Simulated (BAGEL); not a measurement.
# SiHCl3 (trichlorosilane): HF/3-21G (density fitting with cc-pvqz-jkfit)

What is the vertical singlet–triplet gap of SiHCl3 (trichlorosilane) at HF/3-21G (density fitting with cc-pvqz-jkfit)? 

Program for the calculation: BAGEL 1.2.2.

9 further runs of the same task are left out: 5 that didn't finish, 4 set aside as unsound or not needed.

**The experiment to reproduce.**

From NIST CCCBDB, for the gas: dipole moment 0.86 D.

The runs below are set against these values where they give the same quantity.

**1. The structure to begin with**

SiHCl3 has 5 atoms, charge 0, and is taken as a singlet. SMILES: `Cl[SiH](Cl)Cl`. Geometry: relaxed at PBE0-D4/def2-TZVP.

Bond lengths: Cl1–Si2 2.030 Å, Si2–Cl3 2.030 Å, Si2–Cl4 2.030 Å, Si2–H5 1.469 Å. Angles: Cl1–Si2–Cl3 109.5°, Cl1–Si2–Cl4 109.5°, Cl3–Si2–Cl4 109.5°, Cl1–Si2–H5 109.5°, Cl3–Si2–H5 109.4°, Cl4–Si2–H5 109.4°.

**2. The energy at HF/3-21G (density fitting with cc-pvqz-jkfit)**

The input, calc.json:

```json
{ "bagel": [

{
  "title": "molecule",
  "basis": "3-21g",
  "df_basis": "cc-pvqz-jkfit",
  "angstrom": "true",
  "geometry": [
    { "atom": "Cl", "xyz": [       1.690930,      -0.571430,       0.891880 ] },
    { "atom": "Si", "xyz": [      -0.081300,      -0.012690,       0.075440 ] },
    { "atom": "Cl", "xyz": [       0.017700,       1.933700,      -0.491290 ] },
    { "atom": "Cl", "xyz": [      -0.476020,      -1.170520,      -1.544190 ] },
    { "atom": "H", "xyz": [      -1.151310,      -0.179060,       1.068150 ] }
  ]
},

{
  "title": "hf",
  "charge": 0
},

{
  "title": "print",
  "file": "orbitals.molden",
  "orbitals": "true"
}

]}
```

Launch:

```console
$ BAGEL_NUM_THREADS=1 BAGEL calc.json > calc.out
```

What it wrote:

```text
* using 1 threads per process

  ===============================================================
  ===============================================================

  *** Geometry ***

  { "atom" : "Cl", "xyz" : [      3.195395,     -1.079846,      1.685409 ] },
  { "atom" : "Si", "xyz" : [     -0.153635,     -0.023981,      0.142561 ] },
  { "atom" : "Cl", "xyz" : [      0.033448,      3.654163,     -0.928404 ] },
  { "atom" : "Cl", "xyz" : [     -0.899547,     -2.211962,     -2.918096 ] },
  { "atom" : "H", "xyz" : [     -2.175661,     -0.338374,      2.018511 ] },

  Number of auxiliary basis functions:      643

  Since a DF basis is specified, we compute 2- and 3-index integrals:
    o Being stored without compression. Storage requirement is 0.015 GB

  Number of basis functions:       54
  Number of electrons      :       66

    * METHOD: MOLECULE                             0.34

  *** RHF ***

  === Nuclear Repulsion ===
   338.9908477643

      * DIIS with orbital gradients will be used.

  === RHF iteration (3-21g) ===
      0      -1659.88286180          0.01097939           0.09
      1      -1659.96067273          0.00425217           0.08
      2      -1659.97062621          0.00048654           0.08
      3      -1659.97088560          0.00008628           0.08
      4      -1659.97089632          0.00002422           0.08
      5      -1659.97089716          0.00000467           0.09
      6      -1659.97089718          0.00000070           0.08
      7      -1659.97089719          0.00000018           0.08
      8      -1659.97089719          0.00000005           0.08
      9      -1659.97089719          0.00000001           0.08
     10      -1659.97089719          0.00000000           0.08
    * SCF iteration converged.

    * Permanent dipole moment:
           (    0.595774,     0.092825,    -0.552798) a.u.

    * METHOD: HF                                   1.07

    * METHOD: PRINT                                0.01

  ===============================================================
```

It took 1.6 s on 1 thread of Arm Neoverse V1, shared host; peak memory 0.11 GiB.

**3. The triplet, same level**

The input, hf.json:

```json
{ "bagel" : [

{
  "title" : "molecule",
  "basis" : "3-21g",
  "df_basis" : "cc-pvqz-jkfit",
  "angstrom" : true,
  "geometry" : [
    { "atom" : "Cl", "xyz" : [       1.690930,      -0.571430,       0.891880 ] },
    { "atom" : "Si", "xyz" : [      -0.081300,      -0.012690,       0.075440 ] },
    { "atom" : "Cl", "xyz" : [       0.017700,       1.933700,      -0.491290 ] },
    { "atom" : "Cl", "xyz" : [      -0.476020,      -1.170520,      -1.544190 ] },
    { "atom" : "H", "xyz" : [      -1.151310,      -0.179060,       1.068150 ] }
  ]
},

{
  "title" : "uhf",
  "nopen" : 2
},

{
  "title" : "print",
  "file" : "orbitals.molden",
  "orbitals" : true
}

]}
```

Launch:

```console
$ BAGEL_NUM_THREADS=1 BAGEL hf.json > hf.out
```

What it wrote:

```text
* using 1 threads per process

  ===============================================================
  ===============================================================

  *** Geometry ***

  { "atom" : "Cl", "xyz" : [      3.195395,     -1.079846,      1.685409 ] },
  { "atom" : "Si", "xyz" : [     -0.153635,     -0.023981,      0.142561 ] },
  { "atom" : "Cl", "xyz" : [      0.033448,      3.654163,     -0.928404 ] },
  { "atom" : "Cl", "xyz" : [     -0.899547,     -2.211962,     -2.918096 ] },
  { "atom" : "H", "xyz" : [     -2.175661,     -0.338374,      2.018511 ] },

  Number of auxiliary basis functions:      643

  Since a DF basis is specified, we compute 2- and 3-index integrals:
    o Being stored without compression. Storage requirement is 0.015 GB

  Number of basis functions:       54
  Number of electrons      :       66

    * METHOD: MOLECULE                             0.33

  *** Open-shell HF ***

  === Nuclear Repulsion ===
   338.9908477643

      * DIIS with orbital gradients will be used.

  === UHF iteration (3-21g) ===
      0      -1659.54490663          0.02111285           0.17
      1      -1659.62569305          0.00969606           0.17
      2      -1659.63993727          0.00375394           0.17
      3      -1659.64287878          0.00041185           0.16
      4      -1659.64333328          0.00014022           0.17
      5      -1659.64338953          0.00005418           0.16
      6      -1659.64339661          0.00003416           0.16
      7      -1659.64339853          0.00002729           0.16
      8      -1659.64340082          0.00002060           0.16
      9      -1659.64340248          0.00001570           0.16
     10      -1659.64340395          0.00000920           0.17
     11      -1659.64340426          0.00000910           0.16
     12      -1659.64340421          0.00000881           0.16
     13      -1659.64340390          0.00000524           0.16
     14      -1659.64340380          0.00000254           0.16
     15      -1659.64340379          0.00000096           0.17
     16      -1659.64340379          0.00000055           0.17
     17      -1659.64340379          0.00000044           0.16
     18      -1659.64340379          0.00000041           0.16
     19      -1659.64340379          0.00000039           0.16
     20      -1659.64340379          0.00000039           0.16
     21      -1659.64340379          0.00000039           0.16
     22      -1659.64340379          0.00000039           0.16
     23      -1659.64340379          0.00000034           0.16
     24      -1659.64340379          0.00000022           0.17
     25      -1659.64340379          0.00000010           0.16
     26      -1659.64340379          0.00000007           0.16
     27      -1659.64340379          0.00000007           0.17
     28      -1659.64340379          0.00000007           0.17
     29      -1659.64340379          0.00000007           0.17
     30      -1659.64340379          0.00000005           0.17
     31      -1659.64340379          0.00000004           0.17
     32      -1659.64340379          0.00000003           0.17
     33      -1659.64340379          0.00000002           0.17
     34      -1659.64340379          0.00000002           0.17
     35      -1659.64340379          0.00000002           0.16
     36      -1659.64340379          0.00000002           0.17
     37      -1659.64340379          0.00000002           0.17
     38      -1659.64340379          0.00000002           0.17
     39      -1659.64340379          0.00000002           0.17
     40      -1659.64340379          0.00000002           0.17
     41      -1659.64340379          0.00000002           0.17
     42      -1659.64340379          0.00000002           0.17
     43      -1659.64340379          0.00000002           0.17
     44      -1659.64340379          0.00000002           0.16
     45      -1659.64340379          0.00000002           0.16
     46      -1659.64340379          0.00000002           0.16
     47      -1659.64340379          0.00000002           0.16
     48      -1659.64340379          0.00000002           0.16
     49      -1659.64340379          0.00000002           0.16
     50      -1659.64340379          0.00000002           0.16
     51      -1659.64340379          0.00000002           0.16
     52      -1659.64340379          0.00000002           0.16
     53      -1659.64340379          0.00000002           0.16
     54      -1659.64340379          0.00000001           0.16
     55      -1659.64340379          0.00000001           0.16
     56      -1659.64340379          0.00000001           0.16
     57      -1659.64340379          0.00000001           0.16
     58      -1659.64340379          0.00000001           0.16
     59      -1659.64340379          0.00000001           0.16
     60      -1659.64340379          0.00000001           0.16
     61      -1659.64340379          0.00000001           0.16
     62      -1659.64340379          0.00000001           0.16
     63      -1659.64340379          0.00000001           0.16
     64      -1659.64340379          0.00000001           0.17
     65      -1659.64340379          0.00000001           0.17
     66      -1659.64340379          0.00000001           0.17
    * SCF iteration converged.

    * S^2 (UHF) is 2.0421

    * Permanent dipole moment:
           (    0.919979,     0.141992,    -0.853270) a.u.

    * METHOD: UHF                                 11.20

    * METHOD: PRINT                                0.01

  ===============================================================
```

Run time: 12 s. Hardware: 1 thread of Arm Neoverse V1, shared host; peak memory 0.11 GiB.

**4. Results**

At HF/3-21G (density fitting with cc-pvqz-jkfit):

```
                                        quantity           value
                           singlet: total energy  -1659.97090 Eh
                          singlet: dipole moment          2.08 D
                            singlet: HOMO energy       -13.29 eV
                            singlet: LUMO energy         2.95 eV
                          singlet: HOMO–LUMO gap        16.24 eV
                           triplet: total energy  -1659.64340 Eh
                          triplet: dipole moment          3.21 D
                                   triplet: ⟨S²⟩           2.042
vertical energy of the triplet above the singlet        8.912 eV
```

At this shape the triplet lies 8.91 eV (206 kcal/mol) above the singlet. At HF/3-21G: The measured dipole moment is 0.86 D (NIST CCCBDB); the computed value is 1.22 D (142 %) too high.
